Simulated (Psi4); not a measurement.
**C6H5Cl (chlorobenzene): BHLYP/6-31G(d) (spherical functions)**

What is the energy change on altering one bond length of C6H5Cl (chlorobenzene) at BHLYP/6-31G* (spherical functions)? 

Program for the calculation: Psi4 1.11.

3 further runs of the same task are left out: 3 set aside as unsound or not needed.

**What was measured.**

From NIST CCCBDB, for the gas: dipole moment 1.69 D.

The results are compared with them further down.

**1. The system as given**

C6H5Cl: 12 atoms, total charge 0, spin state singlet. As SMILES, `Clc1ccccc1`. Geometry: relaxed at PBE0-D4/def2-TZVP.

Bond lengths: Cl1–C2 1.729 Å, C2–C3 1.386 Å, C3–C4 1.386 Å, C4–C5 1.387 Å, C5–C6 1.387 Å, C2–C7 1.386 Å, C6–C7 1.386 Å, C3–H8 1.083 Å, C4–H9 1.084 Å, C5–H10 1.083 Å, C6–H11 1.084 Å, C7–H12 1.083 Å. Some angles: Cl1–C2–C3 119.4°, Cl1–C2–C7 119.4°, C3–C2–C7 121.2°, C2–C3–C4 119.1°, C3–C4–C5 120.5°, C4–C5–C6 119.7°, C5–C6–C7 120.5°, C2–C7–C6 119.1°, C2–C3–H8 119.8°, C4–C3–H8 121.1°.

**2. A single-point energy at BHLYP/6-31G(d) (spherical functions)**

File c6h5cl.py:

```python
import psi4

psi4.set_memory('1600 MB')
psi4.set_num_threads(1)
psi4.set_output_file('c6h5cl.out', False)

geom = psi4.geometry("""
0 1
Cl    -0.099170    -3.033640    -0.284100
C     -0.042960    -1.313390    -0.123020
C     -0.877820    -0.687500     0.788890
C     -0.827260     0.692310     0.912700
C      0.046990     1.436410     0.134560
C      0.875900     0.794540    -0.773430
C      0.836210    -0.584610    -0.908040
H     -1.556480    -1.277850     1.391320
H     -1.478400     1.186200     1.624630
H      0.082240     2.514530     0.235510
H      1.561920     1.368690    -1.385360
H      1.478800    -1.095680    -1.613660
symmetry c1
no_reorient
no_com
""")

psi4.set_options({
    'reference': 'rks',
    'puream': True,
    'e_convergence': 1e-09,
    'd_convergence': 1e-08,
    'scf_type': 'pk',
    'dft_radial_points': 99,
    'dft_spherical_points': 590,
})

E, wfn = psi4.energy("bhhlyp/6-31G*", return_wfn=True)
print(f'bhhlyp/6-31G* energy: {E:.10f} Eh')
for k, v in sorted(psi4.core.scalar_variables().items()):
    print(f'{k:45s} {v:18.10f}')
```

Launch:

```
python c6h5cl.py
```

c6h5cl.out, shortened:

```text
[...]
  Running in c1 symmetry.
[...]
  Nuclear repulsion =  317.291790364585779
[...]
  Multiplicity = 1
[...]
  Nalpha       = 29
  Nbeta        = 29
[...]
    Number of basis functions: 112
[...]
   @RKS iter   1:  -691.50081034077220   -1.73994e-01   4.91552e-03 ADIIS/DIIS
[...]
   @RKS iter  12:  -691.68064358089327   -1.37561e-11   3.88785e-09 DIIS
[...]
    Orbital Energies [Eh]
    ---------------------
    Doubly Occupied:
       1A   -102.792063     2A    -10.654899     3A    -10.604335
       4A    -10.604322     5A    -10.603192     6A    -10.603109
       7A    -10.599746     8A     -9.883378     9A     -7.535033
      10A     -7.527810    11A     -7.527654    12A     -1.015450
      13A     -0.953373    14A     -0.870045    15A     -0.840682
      16A     -0.713042    17A     -0.691038    18A     -0.604597
      19A     -0.543666    20A     -0.543033    21A     -0.505045
      22A     -0.499237    23A     -0.460562    24A     -0.426380
      25A     -0.426243    26A     -0.391580    27A     -0.371645
      28A     -0.303536    29A     -0.286472
[...]
  @RKS Final Energy:  -691.68064358089327
   => Energetics <=
    Nuclear Repulsion Energy =            317.2917903645857791
    One-Electron Energy =               -1575.9771163194288874
    Two-Electron Energy =                 599.3574178172126494
    DFT Exchange-Correlation Energy =     -32.3527354432627803
    Empirical Dispersion Energy =           0.0000000000000000
    VV10 Nonlocal Energy =                  0.0000000000000000
    Total Energy =                       -691.6806435808932747
[...]
 Multipole Moments:
 ------------------------------------------------------------------------------------
     Multipole            Electronic (a.u.)      Nuclear  (a.u.)        Total (a.u.)
 ------------------------------------------------------------------------------------
 L = 1.  Multiply by 2.5417464519 to convert [e a0] to [Debye]
 Dipole X            :          2.9186193           -2.8940211            0.0245983
 Dipole Y            :         89.2856603          -88.5325918            0.7530684
 Dipole Z            :          8.3612985           -8.2907954            0.0705031
 Magnitude           :                                                    0.7567614
[...]
```

On the terminal:

```text
bhhlyp/6-31G* energy: -691.6806435809 Eh
CURRENT ENERGY                                   -691.6806435809
CURRENT REFERENCE ENERGY                         -691.6806435809
DD SOLVATION ENERGY                                 0.0000000000
DFT FUNCTIONAL TOTAL ENERGY                      -691.6806435809
DFT TOTAL ENERGY                                 -691.6806435809
DFT VV10 ENERGY                                     0.0000000000
DFT XC ENERGY                                     -32.3527354433
GRID ELECTRONS ALPHA                               29.0000004115
GRID ELECTRONS BETA                                29.0000004115
GRID ELECTRONS TOTAL                               58.0000008230
NUCLEAR REPULSION ENERGY                          317.2917903646
ONE-ELECTRON ENERGY                             -1575.9771163194
PCM POLARIZATION ENERGY                             0.0000000000
PE ENERGY                                           0.0000000000
SCF ITERATION ENERGY                             -691.6806435809
SCF ITERATIONS                                     12.0000000000
SCF TOTAL ENERGY                                 -691.6806435809
TWO-ELECTRON ENERGY                               599.3574178172
XC GRID RADIAL POINTS                              99.0000000000
XC GRID SPHERICAL POINTS                          590.0000000000
XC GRID TOTAL POINTS                           645546.0000000000
```

Wall time 23 s (1 thread of Intel Xeon 6975P-C (Granite Rapids), shared host); peak memory 0.67 GiB.

**3. The distorted shape, same level**

File run.py:

```python
import psi4

psi4.set_memory('1600 MB')
psi4.set_num_threads(1)
psi4.set_output_file('c6h5cl.out', False)

geom = psi4.geometry("""
0 1
Cl    -0.27237945    -8.33331426    -0.78038130
C     -0.08118263    -2.48194739    -0.23247411
C     -1.65883939    -1.29918671     1.49078604
C     -1.56329483     1.30827629     1.72475303
C      0.08879823     2.71442150     0.25428155
C      1.65521111     1.50146300    -1.46157088
C      1.58020788    -1.10475279    -1.71594691
H     -2.94132092    -2.41478653     2.62921375
H     -2.79377110     2.24159313     3.07010575
H      0.15541108     4.75177303     0.44504940
H      2.95160103     2.58644925    -2.61795098
H      2.79452699    -2.07053512    -3.04937546
units bohr
symmetry c1
no_reorient
no_com
""")

psi4.set_options({
    'basis': '6-31G*',
    'puream': True,
    'e_convergence': 1e-09,
    'd_convergence': 1e-08,
    'scf_type': 'pk',
    'dft_radial_points': 99,
    'dft_spherical_points': 590,
})

E = psi4.energy('BHHLYP', molecule=geom)
print('E =', round(E, 9))
```

Launch:

```
python run.py
```

c6h5cl.out, shortened:

```text
[...]
  Running in c1 symmetry.
[...]
  Nuclear repulsion =  278.026257799944119
[...]
  Multiplicity = 1
[...]
  Nalpha       = 29
  Nbeta        = 29
[...]
    Number of basis functions: 112
[...]
   @RKS iter   1:  -691.30913029089527   -5.79544e-01   5.12094e-03 ADIIS/DIIS
[...]
   @RKS iter  13:  -691.52535830740021   -2.36469e-11   8.20379e-09 DIIS
[...]
    Orbital Energies [Eh]
    ---------------------
    Doubly Occupied:
       1A   -102.738397     2A    -10.729433     3A    -10.656468
       4A    -10.656454     5A    -10.646566     6A    -10.646522
       7A    -10.640433     8A     -9.822847     9A     -7.474664
      10A     -7.467685    11A     -7.467625    12A     -1.033563
      13A     -0.912169    14A     -0.903248    15A     -0.826064
      16A     -0.747903    17A     -0.731164    18A     -0.638650
      19A     -0.576975    20A     -0.568820    21A     -0.543633
      22A     -0.497164    23A     -0.481833    24A     -0.461745
      25A     -0.347945    26A     -0.343270    27A     -0.314595
      28A     -0.314493    29A     -0.313391
[...]
  @RKS Final Energy:  -691.52535830740021
   => Energetics <=
    Nuclear Repulsion Energy =            278.0262577999441191
    One-Electron Energy =               -1496.9660900060432596
    Two-Electron Energy =                 559.6563434510982233
    DFT Exchange-Correlation Energy =     -32.2418695523991445
    Empirical Dispersion Energy =           0.0000000000000000
    VV10 Nonlocal Energy =                  0.0000000000000000
    Total Energy =                       -691.5253583074002108
[...]
 Multipole Moments:
 ------------------------------------------------------------------------------------
     Multipole            Electronic (a.u.)      Nuclear  (a.u.)        Total (a.u.)
 ------------------------------------------------------------------------------------
 L = 1.  Multiply by 2.5417464519 to convert [e a0] to [Debye]
 Dipole X            :          4.4412674           -4.3386014            0.1026661
 Dipole Y            :        135.8840660         -132.7422053            3.1418607
 Dipole Z            :         12.7246651          -12.4304673            0.2941978
 Magnitude           :                                                    3.1572744
[...]
```

Standard output:

```text
E = -691.525358307
```

Run time: 23 s. Hardware: 1 thread of Intel Xeon 6975P-C (Granite Rapids), shared host; peak memory 0.68 GiB.

**4. Outcome**

Level: BHLYP/6-31G* (spherical functions).

| quantity | value |
| --- | --- |
| first shape: total energy | -691.68064 Eh |
| first shape: dipole moment | 1.92 D |
| first shape: HOMO energy | -7.80 eV |
| first shape: LUMO energy | 0.99 eV |
| first shape: HOMO–LUMO gap | 8.78 eV |
| distorted shape: total energy | -691.52536 Eh |
| distorted shape: dipole moment | 8.02 D |
| distorted shape: HOMO energy | -8.53 eV |
| distorted shape: LUMO energy | -4.03 eV |
| distorted shape: HOMO–LUMO gap | 4.50 eV |
| energy change with the Cl1–C2 bond stretched from 1.729 to 3.112 Å | 4.226 eV |

In words: With the Cl1–C2 bond stretched from 1.729 to 3.112 Å the energy rises by 4.23 eV (408 kJ/mol). The first shape isn't relaxed at this level, so the change isn't measured from a minimum. A restricted reference can't describe the breaking bond well at this length. The measured dipole moment is 1.69 D (NIST CCCBDB); the computed value is 0.23 D (14 %) too high.
